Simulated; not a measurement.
# ScCuO2: one cell, many SCF starts

Is ScCuO2 magnetic at this level, in which order, and do all starts find it? Single-point runs from several starts follow. ScCuO2 is taken in the measured crystal structure (space group P6_3/mmc), 8 atoms in the cell. Source: COD entry 4000157, which need not be the ambient phase.

Program: an electronic-structure code. Level of theory: DFT PBE+U, PAW, plane waves, scalar-relativistic; U − J = 4 eV on Cu d. These are calculated values, not measurements.

**1. The structure to begin with**

The structure is hexagonal, space group P6_3/mmc (No. 194). The conventional cell has a = 3.216 Å, b = 3.216 Å, c = 11.409 Å, α = 90.00°, β = 90.00°, γ = 120.00°. Around Cu (site symmetry -6m2) lie 2 O at 1.83 Å. Sc (site symmetry -3m) is surrounded by 6 O at 2.12 Å. O (site symmetry 3m) is surrounded by 1 Cu at 1.83 Å and 3 Sc at 2.12 Å.

Structure file:

```xyz
8
Lattice="3.2163 0.0000 0.0000 -1.6082 2.7854 0.0000 0.0000 0.0000 11.4090" Properties=species:S:1:pos:R:3 pbc="T T T"
Cu    0.0000    1.8569    2.8523
Cu    1.6082    0.9285    8.5568
Sc    0.0000    0.0000    0.0000
Sc    0.0000    0.0000    5.7045
O     0.0000    1.8569    1.0201
O     1.6082    0.9285    6.7246
O     0.0000    1.8569    4.6844
O     1.6082    0.9285   10.3889
```

Labels such as O8 number the atoms in the order of the input file.

First come: parallel moments, plain SCF; opposed moments +-, plain SCF; no spin polarisation; spin on, no moments given (the program may seed its own), plain SCF. What is tried next depends on their ends.

“Plain SCF” means no search for lower states. Ends within 0.2 meV/atom and 0.1 μB count as one state.

Site moments are integrals over atomic spheres and don't add up to the total.

**2. Parallel moments, plain SCF**

The input, input.yaml:

```yaml
crystal:
  lattice:
    - [3.21630108, 0.0, 0.0]
    - [-1.60815054, 2.78539844, 0.0]
    - [0.0, 0.0, 11.409]
  atoms:
    - { symbol: Cu, position: [0.33333333, 0.66666667, 0.25], spin: 1.0 }
    - { symbol: Cu, position: [0.66666667, 0.33333333, 0.75], spin: 1.0 }
    - { symbol: Sc, position: [0.0, 0.0, 0.0] }
    - { symbol: Sc, position: [0.0, 0.0, 0.5] }
    - { symbol: O, position: [0.33333333, 0.66666667, 0.08941] }
    - { symbol: O, position: [0.66666667, 0.33333333, 0.58941] }
    - { symbol: O, position: [0.33333333, 0.66666667, 0.41059] }
    - { symbol: O, position: [0.66666667, 0.33333333, 0.91059] }
magnetization:
  spin_polarized: true
hamiltonian:
  xc: pbe
  pseudopotentials: { kind: paw }
  hubbard: { sites: [{ species: Cu, l: d, u_eff: 4.0 }] }
basis:
  ecutwfc: 420
kpoints:
  mp_grid: { grid: [8, 8, 2] }
scf:
  occupations: { method: fermi_dirac, width: 0.1 }
  lower_state_search: "off"
output:
  forces: true
  stress: true
```

What it wrote, shortened:

```text
Cu: projections on atomic orbitals take those of the free atom [Ne] 3s2 3p6 3d10 4s1, of charge +0.00 (hamiltonian.pseudopotentials.projection_atoms); the dataset's partial waves leave at most 2.0e-6 of an orbital's norm unspanned inside its sphere
Sc: projections on atomic orbitals take those of the free atom [Ne] 3s2 3p6 3d1 4s2, of charge +0.00 (hamiltonian.pseudopotentials.projection_atoms); the dataset's partial waves leave at most 3.7e-7 of an orbital's norm unspanned inside its sphere
O: projections on atomic orbitals take those of the free atom [He] 2s2 2p4, of charge +0.00 (hamiltonian.pseudopotentials.projection_atoms); the dataset's partial waves leave at most 1.9e-8 of an orbital's norm unspanned inside its sphere
[...]
Pseudopotentials: kind: paw
Pseudopotential: Cu, paw, valence charge 19, recommended cutoff 420 eV (normal), Cu.paw
Pseudopotential: Sc, paw, valence charge 11, recommended cutoff 420 eV (normal), Sc.paw
Pseudopotential: O, paw, valence charge 6, recommended cutoff 420 eV (normal), O.paw
Functional definition: PBE
[...]
Crystal: 8 atoms, lattice volume = 102.210 Å³
Basis set: ecut = 420 eV, 2031 PW (Γ), exchange–correlation on 48×48×160 points (8 copies of the dense FFT grid, shifted against one another)
Bands: 52, of which v1, the nominal top of the filled ones, is band 42 counted from 1 (41 counted from 0)
Symmetry: 24 space group operations
Space group: P63/mmc (ITA 194), of the structure as read, at distance tolerance 4.7e-5 Å
[...]
SCF iter  16: F=-19799.663209 eV  HF=-19799.663209 eV  |F-HF|=1.38e-9  |Δ(HF+E_count)|=  7.13e-10  Δρ=1.25e-6 (↑1.25e-6 ↓7.20e-7)  dr2=2.59e-9  dr2_m=8.38e-11  M=0.000 μB ∫|m|=0.000 μB  ethr=8.19e-12  ⟨swp⟩=1.0  Hψ=5294  notcnv=0
WARN: the starting moments were not kept: the SCF closed with an absolute magnetisation of 1.5e-5 μB, where they sum to 2 μB in size (2 sites). That is at most 0.1 of that sum. Measured as dr2_m measures the in/out step, that magnetisation stands 4.2e-11 eV from none, at or under the [...]
SCF converged after 16 iterations
Magnetization: 0.0000 μB (42.0000 up, 42.0000 down)
Absolute magnetization: 0.0000 μB (∫|ρ↑−ρ↓|, with the PAW one-centre terms)
Spin contamination: 0.0000 ħ² per cell (⟨S²⟩ above its minimum at these occupations)
[...]
Free energy (F): -19799.663209 eV
[...]
E sigma→0 (E₀):  -19799.663208 eV
Entropy (-TS):   -0.000000 eV (-0.000 meV/atom)
Fermi energy:    10.334222 eV
[...]
--- Forces (eV/Å), atoms counted from 1 ---
  atom   1  Cu    -0.00000000     0.00000000     0.00000000
  atom   2  Cu    -0.00000000    -0.00000000    -0.00000000
  atom   3  Sc    -0.00000000     0.00000000    -0.00000000
  atom   4  Sc     0.00000000     0.00000000     0.00000000
  atom   5  O      0.00000000     0.00000000    -0.31147139
  atom   6  O      0.00000000    -0.00000000    -0.31147139
  atom   7  O     -0.00000000     0.00000000     0.31147139
  atom   8  O      0.00000000    -0.00000000     0.31147139
[...]
--- Stress (GPa, compression-positive) ---
        2.329991       0.000000      -0.000000
        0.000000       2.329991       0.000000
       -0.000000       0.000000       6.082919
  P = ⅓ Tr σ = 3.5810 GPa (35.810 kbar)
Occupation matrices written to <dir>
```

Run time: 9.3 s. Hardware: 2 threads of an x86-64 CPU, shared host; peak memory 0.61 GiB.

End: non-magnetic, a gap of 3.00 eV on the k-mesh.

**3. Opposed moments +-, plain SCF**

input.yaml: that of step 2 with these lines changed.

```diff
@@ -7,3 +7,3 @@
     - { symbol: Cu, position: [0.33333333, 0.66666667, 0.25], spin: 1.0 }
-    - { symbol: Cu, position: [0.66666667, 0.33333333, 0.75], spin: 1.0 }
+    - { symbol: Cu, position: [0.66666667, 0.33333333, 0.75], spin: -1.0 }
     - { symbol: Sc, position: [0.0, 0.0, 0.0] }
```

What it wrote, shortened:

```text
[... 16 lines as in an earlier run ...]
Symmetry: 12 space group operations
Space group: P-6m2 (ITA 187), of the structure as read, at distance tolerance 4.7e-5 Å
Magnetic group: BNS 194.267 (UNI 1497), of the structure as read, at distance tolerance 4.7e-5 Å
k-points: 20 of 128 (time reversal used)
[... 8 lines as in an earlier run ...]
Starting moments: Σ|m| = 2 μB on 2 of 8 sites
Starting magnetic order: antiferromagnet; an inversion exchanges its spin sublattices: spin-degenerate at every k-point
[... 3 lines as in an earlier run ...]
SCF iter   1: F=—  HF=-19799.150768 eV  |F-HF|=—  |Δ(HF+E_count)|=         —  Δρ=6.87e-2 (↑6.87e-2 ↓6.87e-2)  dr2=2.28e0  dr2_m=3.71e0  M=-0.000 μB ∫|m|=0.285 μB  β_m=0.30  ethr=2.70e-3  ⟨swp⟩=1.0  Hψ=8828  notcnv=0
[...]
[... 1 line as in an earlier run ...]
[...]
spin-set hold released at iteration 8 (site moments contracting): the magnetisation degrees of freedom join the quasi-Newton model from the next iteration; the mixer history was flushed
[...]
SCF iter  17: F=-19799.663209 eV  HF=-19799.663209 eV  |F-HF|=6.48e-10  |Δ(HF+E_count)|=   1.19e-9  Δρ=4.65e-7 (↑4.41e-7 ↓4.65e-7)  dr2=5.04e-10  dr2_m=3.42e-12  M=0.000 μB ∫|m|=0.000 μB  ethr=1.65e-12  ⟨swp⟩=1.0  Hψ=5922  notcnv=0
WARN: the starting moments were not kept: the SCF closed with an absolute magnetisation of 1.7e-6 μB, where they sum to 2 μB in size (2 sites). That is at most 0.1 of that sum. Measured as dr2_m measures the in/out step, that magnetisation stands 5.7e-13 eV from none, at or under the [...]
SCF converged after 17 iterations
Magnetization: 0.0000 μB (42.0000 up, 42.0000 down)
Absolute magnetization: 0.0000 μB (∫|ρ↑−ρ↓|, with the PAW one-centre terms)
Spin contamination: 0.0000 ħ² per cell (⟨S²⟩ above its minimum at these occupations)
[...]
Free energy (F): -19799.663209 eV
[...]
E sigma→0 (E₀):  -19799.663208 eV
Entropy (-TS):   -0.000000 eV (-0.000 meV/atom)
Fermi energy:    10.334217 eV
[... 32 lines left out: energy terms, forces, stress ...]
Occupation matrices written to <dir>
```

It took 14 s on 2 threads of an x86-64 CPU, shared host; peak memory 0.6 GiB.

Nothing new: the 17 iterations lead to the state found in step 2 (non-magnetic).

**4. No spin polarisation**

input.yaml: that of step 3 with these lines changed.

```diff
@@ -6,4 +6,4 @@
   atoms:
-    - { symbol: Cu, position: [0.33333333, 0.66666667, 0.25], spin: 1.0 }
-    - { symbol: Cu, position: [0.66666667, 0.33333333, 0.75], spin: -1.0 }
+    - { symbol: Cu, position: [0.33333333, 0.66666667, 0.25] }
+    - { symbol: Cu, position: [0.66666667, 0.33333333, 0.75] }
     - { symbol: Sc, position: [0.0, 0.0, 0.0] }
@@ -14,4 +14,2 @@
     - { symbol: O, position: [0.66666667, 0.33333333, 0.91059] }
-magnetization:
-  spin_polarized: true
 hamiltonian:
```

What it wrote, shortened:

```text
[... 15 lines as in an earlier run ...]
Bands: 50, of which v1, the nominal top of the filled ones, is band 42 counted from 1 (41 counted from 0)
[... 10 lines as in an earlier run ...]
[...]
[... 2 lines as in an earlier run ...]
[...]
SCF iter   1: F=—  HF=-19799.789494 eV  |F-HF|=—  |Δ(HF+E_count)|=         —  Δρ=5.59e-2  dr2=2.60e0  ethr=3.08e-3  ⟨swp⟩=1.0  Hψ=4216  notcnv=0
[...]
SCF iter  10: F=-19799.663209 eV  HF=-19799.663209 eV  |F-HF|=1.40e-8  |Δ(HF+E_count)|=   3.15e-7  Δρ=4.27e-6  dr2=2.63e-8  ethr=1.19e-10  ⟨swp⟩=3.0  Hψ=3768  notcnv=0
[...]
SCF converged after 10 iterations
Free energy (F): -19799.663209 eV
[...]
E sigma→0 (E₀):  -19799.663208 eV
Entropy (-TS):   -0.000000 eV (-0.000 meV/atom)
Fermi energy:    10.334223 eV
[... 32 lines left out: energy terms, forces, stress ...]
Occupation matrices written to <dir>
```

It took 4.1 s on 2 threads of an x86-64 CPU, shared host; peak memory 0.57 GiB.

The run ends in the same state as step 2 (non-magnetic); it took 10 iterations.

**5. Spin on, no moments given (the program may seed its own), plain SCF**

input.yaml: that of step 4 with these lines changed.

```diff
@@ -28 +28,3 @@
   stress: true
+magnetization:
+  spin_polarized: true
```

What it wrote, shortened:

```text
[... 3 lines as in an earlier run ...]
band count auto-derived: 52 (N_el = 84.0; filled up to band 42; 51 by the electrons, moments and atoms)
[... 26 lines as in an earlier run ...]
[...]
SCF iter   1: F=—  HF=-19799.705651 eV  |F-HF|=—  |Δ(HF+E_count)|=         —  Δρ=2.83e-2 (↑2.83e-2 ↓2.83e-2)  dr2=2.39e0  dr2_m=0.00e0  M=0.000 μB ∫|m|=0.000 μB  β_m=0.30  ethr=2.83e-3  ⟨swp⟩=1.0  Hψ=4382  notcnv=0
[...]
[... 1 line as in an earlier run ...]
[...]
SCF iter  13: F=-19799.663209 eV  HF=-19799.663209 eV  |F-HF|=7.13e-9  |Δ(HF+E_count)|=   1.64e-7  Δρ=1.73e-6 (↑1.73e-6 ↓1.73e-6)  dr2=1.18e-8  dr2_m=0.00e0  M=0.000 μB ∫|m|=0.000 μB  ethr=1.19e-10  ⟨swp⟩=3.9  Hψ=2925  notcnv=0
[...]
SCF converged after 13 iterations
Magnetization: 0.0000 μB (42.0000 up, 42.0000 down)
Absolute magnetization: 0.0000 μB (∫|ρ↑−ρ↓|)
Spin contamination: 0.0000 ħ² per cell (⟨S²⟩ above its minimum at these occupations)
Per-site moments (μB) at R_I (Å): [(0.0, 0.755770665375), (0.0, 0.7557706653749999), (0.0, 0.8739509377842358), (0.0, 0.8739509377842358), (0.0, 0.755770665375), (0.0, 0.7557706653750003), (0.0, 0.755770665375), (0.0, 0.7557706653749999)]
Free energy (F): -19799.663209 eV
[...]
E sigma→0 (E₀):  -19799.663208 eV
Entropy (-TS):   -0.000000 eV (-0.000 meV/atom)
Fermi energy:    10.334231 eV
[... 32 lines left out: energy terms, forces, stress ...]
Occupation matrices written to <dir>
```

It took 5.3 s on 2 threads of an x86-64 CPU, shared host; peak memory 0.63 GiB.

Nothing new: the 13 iterations lead to the state found in step 2 (non-magnetic).

**6. Parallel moments scaled by 0.2, plain SCF**

input.yaml: that of step 5 with these lines changed.

```diff
@@ -6,4 +6,4 @@
   atoms:
-    - { symbol: Cu, position: [0.33333333, 0.66666667, 0.25] }
-    - { symbol: Cu, position: [0.66666667, 0.33333333, 0.75] }
+    - { symbol: Cu, position: [0.33333333, 0.66666667, 0.25], spin: 0.2 }
+    - { symbol: Cu, position: [0.66666667, 0.33333333, 0.75], spin: 0.2 }
     - { symbol: Sc, position: [0.0, 0.0, 0.0] }
@@ -14,2 +14,4 @@
     - { symbol: O, position: [0.66666667, 0.33333333, 0.91059] }
+magnetization:
+  spin_polarized: true
 hamiltonian:
@@ -28,3 +30 @@
   stress: true
-magnetization:
-  spin_polarized: true
```

What it wrote, shortened:

```text
[... 15 lines as in an earlier run ...]
Bands: 51, of which v1, the nominal top of the filled ones, is band 42 counted from 1 (41 counted from 0)
[... 12 lines as in an earlier run ...]
Starting moments: Σ|m| = 0.4 μB on 2 of 8 sites
[... 2 lines as in an earlier run ...]
[...]
SCF iter   1: F=—  HF=-19799.695595 eV  |F-HF|=—  |Δ(HF+E_count)|=         —  Δρ=3.71e-2 (↑2.31e-2 ↓3.71e-2)  dr2=2.38e0  dr2_m=1.50e-1  M=0.000 μB ∫|m|=0.061 μB  β_m=0.30  ethr=2.82e-3  ⟨swp⟩=1.0  Hψ=8608  notcnv=0
[...]
[... 1 line as in an earlier run ...]
[...]
spin-set hold released at iteration 8 (site moments contracting): the magnetisation degrees of freedom join the quasi-Newton model from the next iteration; the mixer history was flushed
[...]
SCF iter  16: F=-19799.663209 eV  HF=-19799.663209 eV  |F-HF|=2.18e-11  |Δ(HF+E_count)|=   3.62e-9  Δρ=2.95e-7 (↑2.52e-7 ↓2.95e-7)  dr2=2.79e-10  dr2_m=3.31e-12  M=-0.000 μB ∫|m|=0.000 μB  ethr=3.61e-12  ⟨swp⟩=1.0  Hψ=5088  notcnv=0
WARN: the starting moments were not kept: the SCF closed with an absolute magnetisation of 2.0e-6 μB, where they sum to 0.4 μB in size (2 sites). That is at most 0.1 of that sum. Measured as dr2_m measures the in/out step, that magnetisation stands 1.0e-12 eV from none, at or under the [...]
SCF converged after 16 iterations
Magnetization: -0.0000 μB (42.0000 up, 42.0000 down)
Absolute magnetization: 0.0000 μB (∫|ρ↑−ρ↓|, with the PAW one-centre terms)
Spin contamination: 0.0000 ħ² per cell (⟨S²⟩ above its minimum at these occupations)
[...]
Free energy (F): -19799.663209 eV
[...]
E sigma→0 (E₀):  -19799.663208 eV
Entropy (-TS):   -0.000000 eV (-0.000 meV/atom)
Fermi energy:    10.334216 eV
[... 32 lines left out: energy terms, forces, stress ...]
Occupation matrices written to <dir>
```

It took 9 s on 2 threads of an x86-64 CPU, shared host; peak memory 0.64 GiB.

This is the state of step 2 again (non-magnetic), after 16 iterations.

(Continued in part 2 of 2.)
